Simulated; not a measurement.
# H4HfO2S2: a spread of methods and bases, part 2 of 2

Gaussian basis; the settings change from run to run. Earlier steps stand in the parts before.

**6. wPBEh/def2-TZVP**

This run has atoms shaken by 0.08 Å, the search for lower states set to off.

in.yaml reads:

```yaml
crystal:
  periodic: [false, false, false]
  atoms:
    - {symbol: O, position_ang: [-1.000695, 0.897636, -1.484683]}
    - {symbol: Hf, position_ang: [0.167212, 0.095600, 0.034366]}
    - {symbol: O, position_ang: [2.030283, -0.145091, -0.490661]}
    - {symbol: S, position_ang: [-1.180266, -2.074366, 0.353027]}
    - {symbol: S, position_ang: [-0.119381, 1.559732, 1.692914]}
    - {symbol: H, position_ang: [-1.280089, 1.218468, -2.183479]}
    - {symbol: H, position_ang: [2.704333, -0.520251, -0.902552]}
    - {symbol: H, position_ang: [-0.201353, -2.357446, 1.413471]}
    - {symbol: H, position_ang: [-1.432015, 1.431817, 1.801552]}
basis:
  gaussian: {orbitals: def2-TZVP}
hamiltonian: {xc: {name: wPBEh}}
scf: {lower_state_search: off}
output: {forces: true}
```

Started as:

```console
> dft run in.yaml --threads 4 --pin off --events-out ev --progress --plain --max-ram 10444MiB
```

What it wrote, shortened:

```text
Functional definition: wPBEh
  name "wPBEh"
  cite "Heyd, Scuseria & Ernzerhof, J. Chem. Phys. 118, 8207 (2003) doi:10.1063/1.1564060"
  cite "Krukau, Vydrov, Izmaylov & Scuseria, J. Chem. Phys. 125, 224106 (2006) doi:10.1063/1.2404663"
  cite "Heyd & Scuseria, J. Chem. Phys. 120, 7274 (2004) doi:10.1063/1.1668634"
  cite "Ernzerhof & Perdew, J. Chem. Phys. 109, 3313 (1998) doi:10.1063/1.476928"
  cite "Perdew, Burke & Ernzerhof, Phys. Rev. Lett. 77, 3865 (1996) doi:10.1103/PhysRevLett.77.3865"
  parent pbe
[...]
1413 factors; their error is unknown
103 factors; integrals over basis functions are off by at most 3.6e-7 eV
[...]
mean field -27132.92796914 eV, -997.1167115066 hartree, gradient 6.7e-6 eV, S^2 0.000000; 0 other end points of the search recorded, 0 dependent functions left out
[...]
Atom 0 at    -1.000695     0.897636    -1.484683 Å, force     5.882530    -6.013879    12.677972 eV/Å
Atom 1 at     0.167212     0.095600     0.034366 Å, force    -1.753253    -2.369445    -6.366466 eV/Å
Atom 2 at     2.030283    -0.145091    -0.490661 Å, force    -5.261430     2.597381     3.279538 eV/Å
Atom 3 at    -1.180266    -2.074366     0.353027 Å, force     2.346576     0.612961     1.721527 eV/Å
Atom 4 at    -0.119381     1.559732     1.692914 Å, force     0.523051     2.741939     3.363372 eV/Å
Atom 5 at    -1.280089     1.218468    -2.183479 Å, force    -4.007734     4.737071   -10.317850 eV/Å
Atom 6 at     2.704333    -0.520251    -0.902552 Å, force     4.461361    -2.420343    -2.682549 eV/Å
Atom 7 at    -0.201353    -2.357446     1.413471 Å, force    -1.565033     0.277539    -1.576917 eV/Å
Atom 8 at    -1.432015     1.431817     1.801552 Å, force    -0.626067    -0.163223    -0.098627 eV/Å
Dipole moment:     0.385613     0.125083    -0.089609 e Å
Checks for a lower state left out: stability, starts, cluster_reference, orbital_swaps, neighbouring_geometries, increment
```

Wall time 3.8 s (4 threads of Arm Neoverse V1, shared host); peak memory 0.57 GiB.

Largest force 15.215 eV/Å, dipole 1.99 D.

**7. r2SCAN0/def2-mTZVPP**

Set apart from the defaults: unrestricted orbitals, high accuracy.

in.yaml reads:

```yaml
crystal:
  periodic: [false, false, false]
  atoms:
    - {symbol: O, position_ang: [-0.956216, 0.781429, -1.564490]}
    - {symbol: Hf, position_ang: [0.066281, 0.039030, -0.140622]}
    - {symbol: O, position_ang: [1.921539, -0.212489, -0.485029]}
    - {symbol: S, position_ang: [-1.053002, -2.095784, 0.346743]}
    - {symbol: S, position_ang: [0.019938, 1.487240, 1.846485]}
    - {symbol: H, position_ang: [-1.294743, 1.247955, -2.322056]}
    - {symbol: H, position_ang: [2.787779, -0.368537, -0.847558]}
    - {symbol: H, position_ang: [-0.165002, -2.391045, 1.315220]}
    - {symbol: H, position_ang: [-1.326555, 1.512212, 1.851307]}
basis:
  gaussian: {orbitals: def2-mTZVPP}
magnetization: {spin_polarized: true, initial_magnetization: 0}
hamiltonian: {xc: {name: r2SCAN0}}
accuracy: high
```

Launched as before.

What it wrote, shortened:

```text
Functional definition: r2SCAN0
  name "r2SCAN0"
  cite "Bursch, Neugebauer, Ehlert & Grimme, J. Chem. Phys. 156, 134105 (2022) doi:10.1063/5.0086040"
  cite "Furness, Kaplan, Ning, Perdew & Sun, J. Phys. Chem. Lett. 11, 8208 (2020) doi:10.1021/acs.jpclett.0c02405"
  cite "Furness, Kaplan, Ning, Perdew & Sun, J. Phys. Chem. Lett. 11, 9248 (2020) doi:10.1021/acs.jpclett.0c03077"
  parent r2scan
[...]
3124 factors; integrals over basis functions are off by at most 9.3e-8 eV
[...]
mean field -27140.06405545 eV, -997.3789578416 hartree, gradient 2.8e-8 eV, S^2 0.000000; 0 other end points of the search recorded, 0 dependent functions left out
reference -27140.06405739 eV, -997.3789579129 hartree; 32, 32 occupied and 126, 126 virtual orbitals, 3124 factors
Total energy: -27140.06405739 eV, -997.3789579129 hartree
```

It took 27 s on 4 threads of Arm Neoverse V1, shared host; peak memory 1.4 GiB.

⟨S²⟩ 0.000.

**8. r2SCAN50/def2-TZVPP**

This run has D4 dispersion, high accuracy.

in.yaml: that of step 7 with these lines changed.

```diff
@@ -13,5 +13,4 @@
 basis:
-  gaussian: {orbitals: def2-mTZVPP}
-magnetization: {spin_polarized: true, initial_magnetization: 0}
-hamiltonian: {xc: {name: r2SCAN0}}
+  gaussian: {orbitals: def2-TZVPP}
+hamiltonian: {xc: {name: r2SCAN50}, dispersion: d4}
 accuracy: high
```

Launched as before.

What it wrote, shortened:

```text
Functional definition: r2SCAN50
  name "r2SCAN50"
  cite "Bursch, Neugebauer, Ehlert & Grimme, J. Chem. Phys. 156, 134105 (2022) doi:10.1063/5.0086040"
  cite "Furness, Kaplan, Ning, Perdew & Sun, J. Phys. Chem. Lett. 11, 8208 (2020) doi:10.1021/acs.jpclett.0c02405"
  cite "Furness, Kaplan, Ning, Perdew & Sun, J. Phys. Chem. Lett. 11, 9248 (2020) doi:10.1021/acs.jpclett.0c03077"
  parent r2scan
[...]
4339 factors; integrals over basis functions are off by at most 1.2e-6 eV
[...]
mean field -27139.27164796 eV, -997.3498374035 hartree, gradient 3.2e-8 eV, S^2 0.000000; 0 other end points of the search recorded, 0 dependent functions left out
reference -27139.27164856 eV, -997.3498374256 hartree; 32, 32 occupied and 226, 226 virtual orbitals, 4339 factors
Total energy: -27139.34994593 eV, -997.3527148009 hartree
```

It took 31 s on 4 threads of Arm Neoverse V1, shared host; peak memory 2 GiB.

**9. SVWN5/def2-TZVPP**

Set apart from the defaults: coordinates scaled by 1.12, the search for lower states set to light.

in.yaml reads:

```yaml
crystal:
  periodic: [false, false, false]
  atoms:
    - {symbol: O, position_ang: [-1.070962, 0.875200, -1.752229]}
    - {symbol: Hf, position_ang: [0.074235, 0.043713, -0.157497]}
    - {symbol: O, position_ang: [2.152124, -0.237987, -0.543232]}
    - {symbol: S, position_ang: [-1.179362, -2.347278, 0.388352]}
    - {symbol: S, position_ang: [0.022331, 1.665709, 2.068063]}
    - {symbol: H, position_ang: [-1.450113, 1.397710, -2.600703]}
    - {symbol: H, position_ang: [3.122313, -0.412762, -0.949265]}
    - {symbol: H, position_ang: [-0.184802, -2.677971, 1.473047]}
    - {symbol: H, position_ang: [-1.485741, 1.693677, 2.073464]}
basis:
  gaussian: {orbitals: def2-TZVPP}
hamiltonian: {xc: {name: SVWN5}}
scf: {lower_state_search: light}
output: {forces: true}
```

The command is unchanged.

What it wrote, shortened:

```text
Functional definition: SVWN5
  name "SVWN5"
  cite "Dirac, Proc. Camb. Phil. Soc. 26, 376 (1930) doi:10.1017/S0305004100016108"
  cite "Slater, Phys. Rev. 81, 385 (1951) doi:10.1103/PhysRev.81.385"
  cite "Vosko, Wilk & Nusair, Can. J. Phys. 58, 1200 (1980) doi:10.1139/p80-159"
[...]
1464 factors; their error is unknown
[...]
mean field -27036.28375627 eV, -993.5651021916 hartree, gradient 5.0e-5 eV, S^2 0.000000; 0 other end points of the search recorded, 0 dependent functions left out
[...]
reference -27036.28380092 eV, -993.5651038325 hartree; 32, 32 occupied and 226, 226 virtual orbitals, 1464 factors
Total energy: -27036.28380092 eV, -993.5651038325 hartree
Atom 0 at    -1.070962     0.875200    -1.752229 Å, force     0.859825    -0.011286     0.436508 eV/Å
Atom 1 at     0.074235     0.043713    -0.157497 Å, force     0.878693     0.518629    -1.866608 eV/Å
Atom 2 at     2.152124    -0.237987    -0.543232 Å, force    -0.884690    -0.005412    -0.382185 eV/Å
Atom 3 at    -1.179362    -2.347278     0.388352 Å, force     2.701496     1.574792     1.298946 eV/Å
Atom 4 at     0.022331     1.665709     2.068063 Å, force    -2.403685    -1.399908    -1.931314 eV/Å
Atom 5 at    -1.450113     1.397710    -2.600703 Å, force     1.464411    -1.812754     3.014031 eV/Å
Atom 6 at     3.122313    -0.412762    -0.949265 Å, force    -3.515000     0.606009     1.338766 eV/Å
Atom 7 at    -0.184802    -2.677971     1.473047 Å, force    -1.607795     0.631436    -1.821413 eV/Å
Atom 8 at    -1.485741     1.693677     2.073464 Å, force     2.506744    -0.101506    -0.086731 eV/Å
Dipole moment:     0.247741     0.145622    -0.525691 e Å
```

Run time: 2.2 s. Hardware: 4 threads of Arm Neoverse V1, shared host.

Largest force 3.810 eV/Å, dipole 2.88 D.

**10. wB97X/def2-TZVPP**

Options: a point charge of 1.00 e beside it, relativity set to none, high accuracy, the search for lower states set to light.

in.yaml reads:

```yaml
crystal:
  periodic: [false, false, false]
  atoms:
    - {symbol: O, position_ang: [-0.956216, 0.781429, -1.564490]}
    - {symbol: Hf, position_ang: [0.066281, 0.039030, -0.140622]}
    - {symbol: O, position_ang: [1.921539, -0.212489, -0.485029]}
    - {symbol: S, position_ang: [-1.053002, -2.095784, 0.346743]}
    - {symbol: S, position_ang: [0.019938, 1.487240, 1.846485]}
    - {symbol: H, position_ang: [-1.294743, 1.247955, -2.322056]}
    - {symbol: H, position_ang: [2.787779, -0.368537, -0.847558]}
    - {symbol: H, position_ang: [-0.165002, -2.391045, 1.315220]}
    - {symbol: H, position_ang: [-1.326555, 1.512212, 1.851307]}
basis:
  gaussian: {orbitals: def2-TZVPP, point_charges: [{charge: 1.00, position_ang: [6.888, -0.427, 0.055]}]}
hamiltonian: {xc: {name: wB97X}, pseudopotentials: {relativity: none}}
accuracy: high
scf: {lower_state_search: light}
output: {forces: true}
```

The command is unchanged.

What it wrote, shortened:

```text
Functional definition: wB97X
  name "wB97X"
  cite "Chai & Head-Gordon, J. Chem. Phys. 128, 084106 (2008) doi:10.1063/1.2834918"
  cite "Becke, J. Chem. Phys. 107, 8554 (1997) doi:10.1063/1.475007"
[...]
  # The coefficients of nought are those of the uniform gas.
[...]
      + exact_x_lr(omega)
[...]
      + integral(e_c_pw_opposite_spin*poly(b97_u_opposite, 1, cos1, cos2, cos3, cos4))
4339 factors; integrals over basis functions are off by at most 1.2e-6 eV
580 factors; integrals over basis functions are off by at most 1.1e-7 eV
[...]
mean field -27145.39185871 eV, -997.5747510002 hartree, gradient 3.9e-8 eV, S^2 0.000000; 0 other end points of the search recorded, 0 dependent functions left out
[...]
reference -27145.39185499 eV, -997.5747508636 hartree; 32, 32 occupied and 226, 226 virtual orbitals, 4339 factors
Total energy: -27145.39185499 eV, -997.5747508636 hartree
Atom 0 at    -0.956216     0.781429    -1.564490 Å, force     0.137183     0.045067    -0.068658 eV/Å
Atom 1 at     0.066281     0.039030    -0.140622 Å, force    -0.990035     0.041577     0.167010 eV/Å
Atom 2 at     1.921539    -0.212489    -0.485029 Å, force     1.105416    -0.109689    -0.162635 eV/Å
Atom 3 at    -1.053002    -2.095784     0.346743 Å, force     0.201642     0.022571     0.056913 eV/Å
Atom 4 at     0.019938     1.487240     1.846485 Å, force    -0.085875    -0.010412    -0.037666 eV/Å
Atom 5 at    -1.294743     1.247955    -2.322056 Å, force    -0.028585    -0.047901     0.074648 eV/Å
Atom 6 at     2.787779    -0.368537    -0.847558 Å, force    -0.419786     0.021395    -0.029430 eV/Å
Atom 7 at    -0.165002    -2.391045     1.315220 Å, force    -0.116496     0.015435    -0.072785 eV/Å
Atom 8 at    -1.326555     1.512212     1.851307 Å, force     0.147010     0.013777     0.023533 eV/Å
Dipole moment:     0.029389     0.170086    -0.560791 e Å
```

It took 57 s on 4 threads of Arm Neoverse V1, shared host; peak memory 2.5 GiB.

Largest force 1.123 eV/Å, dipole 2.82 D.

**11. All runs side by side**

```tsv
level	charge	multiplicity	geometry	functions	energy (eV)	time
PBEsol/def2-TZVP	0	3	relaxed	200	-27077.602	40 s
PBE/def2-TZVPD	0	1	relaxed	251	-27133.171	4.3 s
wB97X/def2-mTZVP	0	1	scaled	140	-27140.975	7.5 s
wB97X/def2-SVPD	-1	2	relaxed	167	-27132.278	2 min
wPBEh/def2-TZVP	0	1	shaken	200	-27132.928	3.8 s
r2SCAN0/def2-mTZVPP	0	1	relaxed	158	-27140.064	27 s
r2SCAN50/def2-TZVPP	0	1	relaxed	258	-27139.350	31 s
SVWN5/def2-TZVPP	0	1	scaled	258	-27036.284	2.2 s
wB97X/def2-TZVPP	0	1	relaxed, point charge	258	-27145.392	57 s
```

**12. Summary of results**

This closing draws on all 2 parts.

| quantity | value |
| --- | --- |
| runs | 9 |
| quickest | SVWN5/def2-TZVPP, 2.2 s |
| slowest | wB97X/def2-SVPD, 2 min |
| spread of total energies, same state and geometry | 6.9 eV |

In words: Run time spans a factor of 56, from SVWN5/def2-TZVPP to wB97X/def2-SVPD. The jobs differ in tasks and options as well as level. The totals spread over 7 eV; they can't be compared across methods or bases. At the PBE0-D4/def2-TZVP geometry and in the same state, the sound runs without point charges leave forces up to 0.59 eV/Å (PBE/def2-TZVPD), against 15.2 eV/Å where the atoms were moved.
